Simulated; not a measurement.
# Ba2Cd: response to strain, part 2 of 2

Ba2Cd is deformed so: zz strain of -1 %. What stress and forces result, by LAPW, PAW and all-electron datasets made for the crystal?

DFT PBEsol; a database cell (COD). «Crystal datasets» are all-electron PAW datasets made for this crystal.

### 5 All-electron PAW on datasets made for the crystal

input.yaml reads:

```yaml
crystal:
  lattice:
    - [-2.136, 2.136, 7.524]
    - [2.136, -2.136, 7.524]
    - [2.136, 2.136, -7.524]
  atoms:
    - { symbol: Ba, position: [0.37, 0.37, 0.0] }
    - { symbol: Ba, position: [0.63, 0.63, 0.0] }
    - { symbol: Cd, position: [0.0, 0.0, 0.0] }
kpoints:
  mp_grid: { grid: [14, 14, 14] }
scf:
  occupations: { method: fermi_dirac, width: 0.05 }
hamiltonian:
  xc: pbesol
  pseudopotentials: { kind: all_electron, datasets: crystal }
output:
  forces: true
  stress: true
  eigenvalues: true
  efg: { contact_densities: true }
```

The run is started by

```console
dft run input.yaml --threads 1 --pin off --max-ram 4096MiB --backend cpu --events-out ev --progress --plain --runs-dir out
```

What it wrote:

```text
basis.fft_grid_basis auto: the FFT boxes are laid along the combinations [[1, 0, 1], [0, 1, 1], [0, 0, 1]] of the cell's own vectors, 4.272, 4.272 and 8.108 Å long. The dense box has 24×24×45 points. Along the cell's own vectors, as sized, it would have 45×45×45, 3.52 times as many. Of the 16 symmetry operations that the crystal satisfies within crystal.symmetry.tolerance (time reversal apart; of a slab, those that keep its plane) the dense box along the cell's own vectors carries 16, and the one as laid loses 12 of those. basis.fft_grid_basis: typed keeps the cell's own vectors: state it where this run's energies or levels are differenced outside the engine with another run's, or held beside a run that keeps those vectors.
hamiltonian.pseudopotentials.datasets: crystal makes datasets for this crystal and solves the spheres of its atoms anew in each pass: cutoff 240.0 eV, the density's 960.0 eV; for an error of 0.50 meV an atom under PBE, 1.5 meV for the cell; an energy difference from a run of another recipe may be off by several times the error for the cell, under r2SCAN by more, where some 0.1 meV an atom stays at smaller errors; Cd in spheres of 1.376 Å, 12 of its electrons in bands; Ba in spheres of 1.376 Å, 10 of its electrons in bands
band count auto-derived: 22 (N_el = 32.0; filled up to band 16; 20 by the electrons, moments and atoms)
Cd, Ba: output.efg is read without spin–orbit coupling, which moves field gradients at and beside such atoms by some per cent and up to a factor of two; PAW files take it under magnetization.noncollinear and magnetization.spin_orbit
Engine: dft
Pseudopotentials: kind: all_electron
Pseudopotential: Ba, paw, valence charge 10, recommended cutoff 240 eV (normal), Koelling and Harmon's equation, gaussian nucleus
Pseudopotential: Cd, paw, valence charge 12, recommended cutoff 240 eV (normal), Koelling and Harmon's equation, gaussian nucleus
Functional definition: PBEsol
  exchange = pbesol_x
  correlation = pbesol_c
Crystal: 3 atoms, lattice volume = 137.313 Å³
Basis set: ecut = 240 eV, 1191 PW (Γ), FFT grids on a1+a3, a2+a3, a3, exchange–correlation on 48×48×90 points (8 copies of the dense FFT grid, shifted against one another)
Bands: 22, of which v1, the nominal top of the filled ones, is band 16 counted from 1 (15 counted from 0)
Symmetry: 16 space group operations
Space group: I4/mmm (ITA 139), of the structure as read, at distance tolerance 5.2e-5 Å
k-points: 244 of 2744
Non-local potential: Ba, projectors of the file, l = 0: 2, l = 1: 2, l = 2: 2, l = 3: 2
Non-local potential: Cd, projectors of the file, l = 0: 1, l = 1: 1, l = 2: 2
PAW form: soft (Blöchl's): semilocal exchange-correlation on the pseudo side does not see the compensation charge
PAW one-centre angular grid: Ba, 194 points (default); XC on its mesh's 1851 points in the sphere
PAW one-centre angular grid: Cd, 590 points (default); XC on its mesh's 1869 points in the sphere
Initial density: superposition of atomic densities (neutral atoms: chi_scale 0, normalization atom)
Initial wavefunctions: pseudopotential atomic-orbital guess
Functional: x = pbesol(κ = 0.804, μ = 0.12345679012345678), c = pbesol(β = 0.046)
iter 1 solved again at ethr=3.28e-3 eV; its pass at ethr=1.00e-1 eV (dr2=1.05e0 eV) is discarded
SCF iter   1: F=—  HF=-594736.758482 eV  |F-HF|=—  |Δ(HF+E_count)|=         —  Δρ=1.81e-2  dr2=1.01e0  ethr=3.28e-3  ⟨swp⟩=5.2  Hψ=34408  notcnv=0
preconditioner: auto → Kerker (q_TF=auto, 2.140 Å⁻¹)  [metal: Δε(μ)=0.004 eV  Ē_g=10.500 eV  σ=0.050 eV  W_gap=0.02  n_scr=24 (ndim 8)  ℏωp=16.8 eV  f_vac=0.000  D(μ)=2.98/eV (n_scr^D=20)]
SCF iter   2: F=—  HF=-594736.593911 eV  |F-HF|=—  |Δ(HF+E_count)|=   1.65e-1  Δρ=9.94e-3  dr2=4.33e-1  ethr=3.14e-3  ⟨swp⟩=2.1  Hψ=10764  notcnv=0  defer=1
iter 3 solved again at ethr=9.10e-5 eV; its pass at ethr=1.35e-3 eV (dr2=2.91e-2 eV) is discarded
SCF iter   3: F=—  HF=-594736.504456 eV  |F-HF|=—  |Δ(HF+E_count)|=   8.95e-2  Δρ=2.14e-3  dr2=2.70e-2  ethr=9.10e-5  ⟨swp⟩=3.9  Hψ=25589  notcnv=0  defer=111
SCF iter   4: F=—  HF=-594736.502854 eV  |F-HF|=—  |Δ(HF+E_count)|=   1.60e-3  Δρ=1.62e-3  dr2=6.58e-3  ethr=8.45e-5  ⟨swp⟩=3.6  Hψ=11719  notcnv=0  defer=91
SCF iter   5: F=—  HF=-594736.503353 eV  |F-HF|=—  |Δ(HF+E_count)|=   4.99e-4  Δρ=4.28e-4  dr2=8.24e-4  ethr=2.06e-5  ⟨swp⟩=3.3  Hψ=11066  notcnv=0  defer=42
SCF iter   6: F=—  HF=-594736.503186 eV  |F-HF|=—  |Δ(HF+E_count)|=   1.67e-4  Δρ=1.66e-4  dr2=2.63e-5  ethr=2.58e-6  ⟨swp⟩=4.1  Hψ=15305  notcnv=0  defer=32
SCF iter   7: F=—  HF=-594736.503214 eV  |F-HF|=—  |Δ(HF+E_count)|=   2.86e-5  Δρ=8.07e-5  dr2=8.55e-6  ethr=8.21e-8  ⟨swp⟩=4.1  Hψ=12390  notcnv=0  defer=15
SCF iter   8: F=—  HF=-594736.503217 eV  |F-HF|=—  |Δ(HF+E_count)|=   2.59e-6  Δρ=1.69e-5  dr2=6.99e-7  ethr=2.67e-8  ⟨swp⟩=3.0  Hψ=10192  notcnv=0  defer=12
SCF iter   9: F=—  HF=-594736.503217 eV  |F-HF|=—  |Δ(HF+E_count)|=   5.66e-8  Δρ=8.41e-6  dr2=1.26e-7  ethr=2.18e-9  ⟨swp⟩=4.0  Hψ=12558  notcnv=0  defer=12
SCF iter  10: F=-594736.503217 eV  HF=-594736.503217 eV  |F-HF|=5.47e-9  |Δ(HF+E_count)|=   1.40e-8  Δρ=2.40e-6  dr2=1.23e-8  ethr=3.94e-10  ⟨swp⟩=3.2  Hψ=10588  notcnv=0  defer=11
SCF 1 converged in 10 iterations: F = -594736.503217 eV  dr2 = 1.23e-8
  Residual-converged pass: ⟨swp⟩=4.8  Hψ=17394  notcnv=0  max |occ|·‖R‖ = 6.4e-6 eV (tolerance 6.5e-6 eV)  dr2=1.33e-8  dr2_onsite=8.57e-9  max |Δocc| = 2.2e-8
SCF converged after 10 iterations
Free energy (F): -594736.503217 eV
Harris-Foulkes:  -594736.503217 eV  (|F-HF|=5.47e-9)
Internal energy: -594736.475914 eV  (E = F + TS)
E sigma→0 (E₀):  -594736.489566 eV
Entropy (-TS):   -0.027304 eV (-9.101 meV/atom)
Past the cutoff: the bands carry plane waves up to 1.75 times it, of which those up to 1.5 times it add -0.000372 eV an atom, each by itself; the spheres take 0.000322 eV an atom off the energy for waves past 1.75 times it
By the cutoff:   a pressure is off by up to 0.005 GPa (1.2 times the spheres' own share and the shells' term, over an atom's volume, and 0.004 GPa: a bound that held against runs at twice the plane waves)
Past the cutoffs: a stress includes 0.0007 GPa for waves and charges beyond them, in addition to the slope of what the spheres take
In the spheres:  the bands' charges fall short by 1.3e-6 e at most (sound up to 1e-3)
Fermi energy:    9.370286 eV
--- Per-component energies (eV) ---
  The terms above E_closure are by the made datasets' own strengths, without shells solved beside the bands.
--- Forces (eV/Å), atoms counted from 1 ---
  atom   1  Ba     0.00000000    -0.00000000    -0.01809804
  atom   2  Ba     0.00000000    -0.00000000     0.01809804
  atom   3  Cd     0.00000000     0.00000000     0.00000000
  max |Σ_I F_I| component: 9.11e-18 eV/Å
--- Stress (GPa, compression-positive) ---
       -0.768709       0.000000      -0.000000
        0.000000      -0.768709      -0.000000
        0.000000      -0.000000      -0.527726
  P = ⅓ Tr σ = -0.6884 GPa (-6.884 kbar)
--- PAW observables at the nuclei: V_zz in 10²¹ V/m², potentials from the cell's mean, atoms counted from 1 ---
  atom   1  Ba V_zz =    +1.785984   η = 0.0000   by run symmetry: allowed
            electrostatic potential = -9618.483297 V   contact ρ = 2062290.905755 e/Å³
  atom   2  Ba V_zz =    +1.785984   η = 0.0000   by run symmetry: allowed
            electrostatic potential = -9618.483297 V   contact ρ = 2062290.905755 e/Å³
  atom   3  Cd V_zz =    +1.733882   η = 0.0000   by run symmetry: allowed
            electrostatic potential = -7702.377531 V   contact ρ = 1034431.214543 e/Å³
--- Band table (eV; the first three rows and the last of 244) ---
  k-point 0: bands = ["-19.2217", "-19.1735", "-4.7452", "-4.2038", "-4.2038", "-4.2037", "-4.2037", "-4.1563", "0.8912", "0.9513", "0.9578", "0.9707", "0.9707", "4.8108", "8.0541", "9.0709", "9.9835", "10.2104", "10.6758", "11.3476"]
  k-point 1: bands = ["-19.2189", "-19.1715", "-4.7349", "-4.2295", "-4.2227", "-4.2217", "-4.2208", "-4.1528", "0.9004", "0.9529", "0.9574", "0.9643", "0.9696", "4.9159", "8.1982", "8.9685", "10.0637", "10.1598", "10.6985", "11.3641"]
  k-point 2: bands = ["-19.2111", "-19.1659", "-4.7069", "-4.2973", "-4.2715", "-4.2683", "-4.2677", "-4.1501", "0.9260", "0.9495", "0.9500", "0.9639", "0.9667", "5.2023", "8.5924", "8.7992", "9.9810", "10.2755", "10.7709", "11.4486"]
  k-point 243: bands = ["-19.2080", "-19.1874", "-4.5921", "-4.3301", "-4.2424", "-4.2424", "-4.1645", "-4.1645", "0.8911", "0.9493", "0.9579", "0.9709", "0.9709", "5.0808", "7.2207", "9.7391", "9.7637", "10.5860", "10.8097", "10.9953"]
```

Run time: 1.8 min. Hardware: 1 thread of Arm Neoverse V1, shared host; peak memory 1.6 GiB.

Result: pressure -0.69 GPa; no gap; largest force 0.018 eV/Å; Vzz Ba1 1.79 (η = 0.00), Cd3 1.73 (η = 0.00) (10²¹ V/m²).

### 6 Stress and forces compared

Stress (GPa, compression positive):

```csv
method,xx,yy,zz,yz,xz,xy
LAPW,-0.77,-0.77,-0.53,0.00,0.00,0.00
PAW,-0.77,-0.77,-0.53,0.00,0.00,0.00
crystal datasets,-0.77,-0.77,-0.53,0.00,0.00,0.00
```

Forces (eV/Å):

```csv
atom,LAPW x,LAPW y,LAPW z,PAW x,PAW y,PAW z,crystal datasets x,crystal datasets y,crystal datasets z
Ba1,0.000,0.000,-0.018,0.000,0.000,-0.018,0.000,0.000,-0.018
Ba2,0.000,0.000,0.018,0.000,0.000,0.018,0.000,0.000,0.018
Cd3,0.000,0.000,0.000,0.000,0.000,0.000,0.000,0.000,0.000
```

```
          method  pressure (GPa)  largest force (eV/Å)  Vzz Ba1 (10²¹ V/m²)  Vzz Cd3 (10²¹ V/m²)  SCF cycles, by the record's count
            LAPW           -0.69                 0.018                    –                    –                                 11
             PAW           -0.69                 0.018                 1.77                 1.70                                  6
crystal datasets           -0.69                 0.018                 1.79                 1.73                                 10
```

### 7 Summary of results

The summary covers parts 1 to 2.

| quantity | value |
| --- | --- |
| pressure | LAPW -0.69, PAW -0.69, crystal datasets -0.69 GPa |
| largest shear or deviatoric stress (LAPW) | 0.16 GPa |

What this shows: The largest part of the stress beyond the pressure is 0.16 GPa in size, in the zz component; the atoms are carried along and not relaxed. No run of the undeformed cell stands beside it, so pressure and stress hold what the given cell had before the change, as far as its symmetry allows. PAW: stress within 0.01 GPa of LAPW. Crystal datasets: stress within 0.01 GPa of LAPW. Spin-orbit coupling is left out, though the cell holds Ba; in elements this heavy it can shift bands and gaps by tenths of an eV.
